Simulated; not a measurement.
# TaGe+ (singlet): PBE, BLYP, r2SCAN, B97M-V, PBE0, B3LYP, wB97M-V, B2PLYP over vertical gaps between states, def2-QZVPP

How well do these functionals follow the top wave-function level for TaGe+ (singlet) over vertical gaps between states?

Program: an electronic-structure code, Gaussian basis. Level of theory: def2-QZVPP, all electrons in the functionals, frozen cores in the correlation of double hybrids and RPA. These are calculated values, not measurements.

The runs, in order: PBE, BLYP, r2SCAN, B97M-V, PBE0, B3LYP, wB97M-V, B2PLYP, at charge 1, singlet; charge 1, triplet.

4 further runs of the same task are left out: 4 set aside as unsound or not needed.

## Step 1: What is computed

The geometry is a PBE0/def2-TZVP stationary point (not a proven minimum). No spin-orbit coupling is included. Elements past krypton take def2 core potentials. The filled d shell of Ge may be among the frozen orbitals whatever the setting's name suggests; the logs give the count.

2 atoms, charge 1, spin multiplicity 1.

Atoms are counted from 1 here; the program's logs count them from 0.

Bond lengths: Ta1–Ge2 2.365 Å.

As a file:

```xyz
2

Ta    0.0000    0.0000    0.0000
Ge    0.0000    0.0000    2.3650
```

No dispersion term is added; B97M-V, wB97M-V hold VV10 nonlocal correlation. B3LYP takes the VWN-RPA correlation.

The geometry shown and the zero of energy belong to the point charge 1, singlet. The yardstick, RCCSD(T), and other wave-function levels (R restricted, U unrestricted, valence and pair active spaces) come from earlier runs.

## Step 2: PBE, charge 1, singlet

in.yaml reads:

```yaml
crystal:
  periodic: [false, false, false]
  atoms:
    - {symbol: Ta, position_ang: [0.000000, 0.000000, 0.000000]}
    - {symbol: Ge, position_ang: [0.000000, 0.000000, 2.365000]}
basis:
  gaussian: {orbitals: "def2-QZVPP.json"}
total_charge: 1
magnetization: {spin_polarized: true, initial_magnetization: 0}
hamiltonian: {xc: {name: PBE}}
output: {orbitals: {seedname: orbitals}}
```

Launch:

```
dft run in.yaml --threads 2 --pin off --events-out ev --progress --plain --max-ram 24576MiB --backend cuda --devices 0, --max-vram 18GiB
```

Log, shortened:

```text
Functional definition: PBE
  name "PBE"
  cite "Perdew, Burke & Ernzerhof, Phys. Rev. Lett. 77, 3865 (1996) doi:10.1103/PhysRevLett.77.3865"
  parent pbe
[...]
891 factors; their error is unknown
[...]
mean field -58051.51425652 eV, -2133.3538001974 hartree, gradient 6.8e-6 eV, S^2 1.295807; 34 other end points of the search recorded, 0 dependent functions left out
reference -58051.51429065 eV, -2133.3538014517 hartree; 22, 22 occupied and 148, 148 virtual orbitals, 891 factors
Total energy: -58051.51429065 eV, -2133.3538014517 hartree
```

Wall time 62 s (1 × H100 (card shared with other runs) with 2 threads of AMD EPYC 7R13, shared host); peak host memory 0.87 GiB.

From the report: ⟨S²⟩ of the determinant 1.296 (pure singlet: 0.00). The determinant is far from a pure spin state, so its energy mixes those of several spin states (harmless only where they are near-degenerate, as at dissociation).

## Step 3: PBE, charge 1, triplet

Edit in.yaml of step 2 so:

```diff
@@ -8,3 +8,3 @@
 total_charge: 1
-magnetization: {spin_polarized: true, initial_magnetization: 0}
+magnetization: {spin_polarized: true, initial_magnetization: 2}
 hamiltonian: {xc: {name: PBE}}
```

The command is unchanged.

Log, shortened:

```text
Functional definition: PBE
  name "PBE"
  cite "Perdew, Burke & Ernzerhof, Phys. Rev. Lett. 77, 3865 (1996) doi:10.1103/PhysRevLett.77.3865"
  parent pbe
[...]
891 factors; their error is unknown
[...]
mean field -58051.60347303 eV, -2133.3570788439 hartree, gradient 2.6e-6 eV, S^2 2.503106; 39 other end points of the search recorded, 0 dependent functions left out
reference -58051.60350765 eV, -2133.3570801162 hartree; 23, 21 occupied and 147, 149 virtual orbitals, 891 factors
Total energy: -58051.60350765 eV, -2133.3570801162 hartree
```

Wall time 34 s (1 × H100 (card shared with other runs) with 2 threads of AMD EPYC 7R13, shared host); peak host memory 0.87 GiB.

From the report: ⟨S²⟩ of the determinant 2.503 (pure triplet: 2.00). The determinant is far from a pure spin state, so its energy mixes those of several spin states (harmless only where they are near-degenerate, as at dissociation).

From charge 1, singlet: -89.2 meV.

## Step 4: BLYP, charge 1, singlet

Edit in.yaml of step 3 so:

```diff
@@ -8,4 +8,3 @@
 total_charge: 1
-magnetization: {spin_polarized: true, initial_magnetization: 2}
-hamiltonian: {xc: {name: PBE}}
-output: {orbitals: {seedname: orbitals}}
+magnetization: {spin_polarized: true, initial_magnetization: 0}
+hamiltonian: {xc: {name: BLYP}}
```

The command is unchanged.

Log, shortened:

```text
Functional definition: BLYP
  name "BLYP"
  cite "Becke, Phys. Rev. A 38, 3098 (1988) doi:10.1103/PhysRevA.38.3098"
  cite "Lee, Yang & Parr, Phys. Rev. B 37, 785 (1988) doi:10.1103/PhysRevB.37.785"
[...]
891 factors; their error is unknown
[...]
mean field -58060.87156141 eV, -2133.6976748094 hartree, gradient 8.4e-6 eV, S^2 1.230736; 28 other end points of the search recorded, 0 dependent functions left out
reference -58060.87180944 eV, -2133.6976839247 hartree; 22, 22 occupied and 148, 148 virtual orbitals, 891 factors
Total energy: -58060.87180944 eV, -2133.6976839247 hartree
```

Run time: 31 s. Hardware: 1 × H100 (card shared with other runs) with 2 threads of AMD EPYC 7R13, shared host; peak host memory 0.87 GiB.

From the report: ⟨S²⟩ of the determinant 1.231 (pure singlet: 0.00). The determinant is far from a pure spin state, so its energy mixes those of several spin states (harmless only where they are near-degenerate, as at dissociation).

## Step 5: BLYP, charge 1, triplet

Edit in.yaml of step 4 so:

```diff
@@ -8,3 +8,3 @@
 total_charge: 1
-magnetization: {spin_polarized: true, initial_magnetization: 0}
+magnetization: {spin_polarized: true, initial_magnetization: 2}
 hamiltonian: {xc: {name: BLYP}}
```

Same command.

Log, shortened:

```text
Functional definition: BLYP
  name "BLYP"
  cite "Becke, Phys. Rev. A 38, 3098 (1988) doi:10.1103/PhysRevA.38.3098"
  cite "Lee, Yang & Parr, Phys. Rev. B 37, 785 (1988) doi:10.1103/PhysRevB.37.785"
[...]
891 factors; their error is unknown
[...]
mean field -58060.90065984 eV, -2133.6987441571 hartree, gradient 6.4e-6 eV, S^2 2.449062; 16 other end points of the search recorded, 0 dependent functions left out
reference -58060.90090879 eV, -2133.6987533058 hartree; 23, 21 occupied and 147, 149 virtual orbitals, 891 factors
Total energy: -58060.90090879 eV, -2133.6987533058 hartree
```

Run time: 17 s. Hardware: 1 × H100 (card shared with other runs) with 2 threads of AMD EPYC 7R13, shared host; peak host memory 0.85 GiB.

From the report: ⟨S²⟩ of the determinant 2.449 (pure triplet: 2.00).

From charge 1, singlet: -29.1 meV.

## Step 6: r2SCAN, charge 1, singlet

Edit in.yaml of step 5 so:

```diff
@@ -8,3 +8,3 @@
 total_charge: 1
-magnetization: {spin_polarized: true, initial_magnetization: 2}
-hamiltonian: {xc: {name: BLYP}}
+magnetization: {spin_polarized: true, initial_magnetization: 0}
+hamiltonian: {xc: {name: r2SCAN}}
```

The command is unchanged.

Log, shortened:

```text
Functional definition: r2SCAN
  name "r2SCAN"
  cite "Furness, Kaplan, Ning, Perdew & Sun, J. Phys. Chem. Lett. 11, 8208 (2020) doi:10.1021/acs.jpclett.0c02405"
  cite "Furness, Kaplan, Ning, Perdew & Sun, J. Phys. Chem. Lett. 11, 9248 (2020) doi:10.1021/acs.jpclett.0c03077"
  parent r2scan
[...]
891 factors; their error is unknown
[...]
mean field -58059.51533275 eV, -2133.6478343255 hartree, gradient 2.8e-6 eV, S^2 1.569218; 33 other end points of the search recorded, 0 dependent functions left out
reference -58059.51534788 eV, -2133.6478348816 hartree; 22, 22 occupied and 148, 148 virtual orbitals, 891 factors
Total energy: -58059.51534788 eV, -2133.6478348816 hartree
```

It took 56 s on 1 × H100 (card shared with other runs) with 2 threads of AMD EPYC 7R13, shared host; peak host memory 0.9 GiB.

From the report: ⟨S²⟩ of the determinant 1.569 (pure singlet: 0.00). The determinant is far from a pure spin state, so its energy mixes those of several spin states (harmless only where they are near-degenerate, as at dissociation).

## Step 7: r2SCAN, charge 1, triplet

Edit in.yaml of step 6 so:

```diff
@@ -8,3 +8,3 @@
 total_charge: 1
-magnetization: {spin_polarized: true, initial_magnetization: 0}
+magnetization: {spin_polarized: true, initial_magnetization: 2}
 hamiltonian: {xc: {name: r2SCAN}}
```

The command is unchanged.

Log, shortened:

```text
Functional definition: r2SCAN
  name "r2SCAN"
  cite "Furness, Kaplan, Ning, Perdew & Sun, J. Phys. Chem. Lett. 11, 8208 (2020) doi:10.1021/acs.jpclett.0c02405"
  cite "Furness, Kaplan, Ning, Perdew & Sun, J. Phys. Chem. Lett. 11, 9248 (2020) doi:10.1021/acs.jpclett.0c03077"
  parent r2scan
[...]
891 factors; their error is unknown
[...]
mean field -58059.56838009 eV, -2133.6497837794 hartree, gradient 3.5e-6 eV, S^2 2.755262; 37 other end points of the search recorded, 0 dependent functions left out
reference -58059.56839513 eV, -2133.6497843320 hartree; 23, 21 occupied and 147, 149 virtual orbitals, 891 factors
Total energy: -58059.56839513 eV, -2133.6497843320 hartree
```

Wall time 65 s (1 × H100 (card shared with other runs) with 2 threads of AMD EPYC 7R13, shared host); peak host memory 0.88 GiB.

From the report: ⟨S²⟩ of the determinant 2.755 (pure triplet: 2.00). The determinant is far from a pure spin state, so its energy mixes those of several spin states (harmless only where they are near-degenerate, as at dissociation).

From charge 1, singlet: -53.0 meV.

## Step 8: B97M-V, charge 1, singlet

Edit in.yaml of step 7 so:

```diff
@@ -8,3 +8,3 @@
 total_charge: 1
-magnetization: {spin_polarized: true, initial_magnetization: 2}
-hamiltonian: {xc: {name: r2SCAN}}
+magnetization: {spin_polarized: true, initial_magnetization: 0}
+hamiltonian: {xc: {name: B97M-V}}
```

Launched as before.

Log, shortened:

```text
Functional definition: B97M-V
  name "B97M-V"
  cite "Mardirossian & Head-Gordon, J. Chem. Phys. 142, 074111 (2015) doi:10.1063/1.4907719"
  cite "Becke, J. Chem. Phys. 107, 8554 (1997) doi:10.1063/1.475007"
  cite "Vydrov & Van Voorhis, J. Chem. Phys. 133, 244103 (2010) doi:10.1063/1.3521275"
  # Of w^i u^j: cxij and so on, Table III.
[...]
  gx(w, u) = cx00 + cx01*u + cx02*u^2 + (cx10 + cx11*u)*w
  gss(w, u) = css00 + css02*u^2 + css10*w + (css32*w^3 + css42*w^4)*u^2
  gos(w, u) = cos00 + cos01*u + cos03*u^3 + cos10*w + cos32*w^3*u^2
[...]
      + integral(e_c_pw_mod_opposite_spin*gos(b97_w_opposite, b97_u_opposite)) + vv10(b, c)
891 factors; their error is unknown
[...]
mean field -58048.08632436 eV, -2133.2278260140 hartree, gradient 9.8e-6 eV, S^2 1.145750; 36 other end points of the search recorded, 0 dependent functions left out
reference -58048.08637793 eV, -2133.2278279827 hartree; 22, 22 occupied and 148, 148 virtual orbitals, 891 factors
Total energy: -58048.08637793 eV, -2133.2278279827 hartree
```

Wall time 56 s (1 × H100 (card shared with other runs) with 2 threads of AMD EPYC 7R13, shared host); peak host memory 1 GiB.

From the report: ⟨S²⟩ of the determinant 1.146 (pure singlet: 0.00). The determinant is far from a pure spin state, so its energy mixes those of several spin states (harmless only where they are near-degenerate, as at dissociation).

## Step 9: B97M-V, charge 1, triplet

Edit in.yaml of step 8 so:

```diff
@@ -8,3 +8,3 @@
 total_charge: 1
-magnetization: {spin_polarized: true, initial_magnetization: 0}
+magnetization: {spin_polarized: true, initial_magnetization: 2}
 hamiltonian: {xc: {name: B97M-V}}
```

Launched as before.

Log, shortened:

```text
Functional definition: B97M-V
  name "B97M-V"
  cite "Mardirossian & Head-Gordon, J. Chem. Phys. 142, 074111 (2015) doi:10.1063/1.4907719"
  cite "Becke, J. Chem. Phys. 107, 8554 (1997) doi:10.1063/1.475007"
  cite "Vydrov & Van Voorhis, J. Chem. Phys. 133, 244103 (2010) doi:10.1063/1.3521275"
  # Of w^i u^j: cxij and so on, Table III.
[...]
  gx(w, u) = cx00 + cx01*u + cx02*u^2 + (cx10 + cx11*u)*w
  gss(w, u) = css00 + css02*u^2 + css10*w + (css32*w^3 + css42*w^4)*u^2
  gos(w, u) = cos00 + cos01*u + cos03*u^3 + cos10*w + cos32*w^3*u^2
[...]
      + integral(e_c_pw_mod_opposite_spin*gos(b97_w_opposite, b97_u_opposite)) + vv10(b, c)
891 factors; their error is unknown
[...]
mean field -58048.20494352 eV, -2133.2321851880 hartree, gradient 6.1e-6 eV, S^2 2.329092; 7 other end points of the search recorded, 0 dependent functions left out
reference -58048.20499598 eV, -2133.2321871158 hartree; 23, 21 occupied and 147, 149 virtual orbitals, 891 factors
Total energy: -58048.20499598 eV, -2133.2321871158 hartree
```

Run time: 26 s. Hardware: 1 × H100 (card shared with other runs) with 2 threads of AMD EPYC 7R13, shared host; peak host memory 0.98 GiB.

From the report: ⟨S²⟩ of the determinant 2.329 (pure triplet: 2.00).

From charge 1, singlet: -118.6 meV.

## Step 10: PBE0, charge 1, singlet

Edit in.yaml of step 9 so:

```diff
@@ -8,3 +8,4 @@
 total_charge: 1
-magnetization: {spin_polarized: true, initial_magnetization: 2}
-hamiltonian: {xc: {name: B97M-V}}
+magnetization: {spin_polarized: true, initial_magnetization: 0}
+hamiltonian: {xc: {name: PBE0}}
+output: {orbitals: {seedname: orbitals}}
```

Same command.

Log, shortened:

```text
Functional definition: PBE0
  name "PBE0"
  cite "Adamo & Barone, J. Chem. Phys. 110, 6158 (1999) doi:10.1063/1.478522"
  cite "Perdew, Burke & Ernzerhof, Phys. Rev. Lett. 77, 3865 (1996) doi:10.1103/PhysRevLett.77.3865"
  parent pbe
[...]
1017 factors; their error is unknown
[...]
mean field -58051.44919203 eV, -2133.3514091215 hartree, gradient 5.3e-6 eV, S^2 1.415142; 18 other end points of the search recorded, 0 dependent functions left out
reference -58051.44921765 eV, -2133.3514100632 hartree; 22, 22 occupied and 148, 148 virtual orbitals, 1017 factors
Total energy: -58051.44921765 eV, -2133.3514100632 hartree
```

Wall time 17 s (1 × H100 (card shared with other runs) with 2 threads of AMD EPYC 7R13, shared host); peak host memory 0.85 GiB.

From the report: ⟨S²⟩ of the determinant 1.415 (pure singlet: 0.00). The determinant is far from a pure spin state, so its energy mixes those of several spin states (harmless only where they are near-degenerate, as at dissociation).

(Continued in part 2 of 2.)
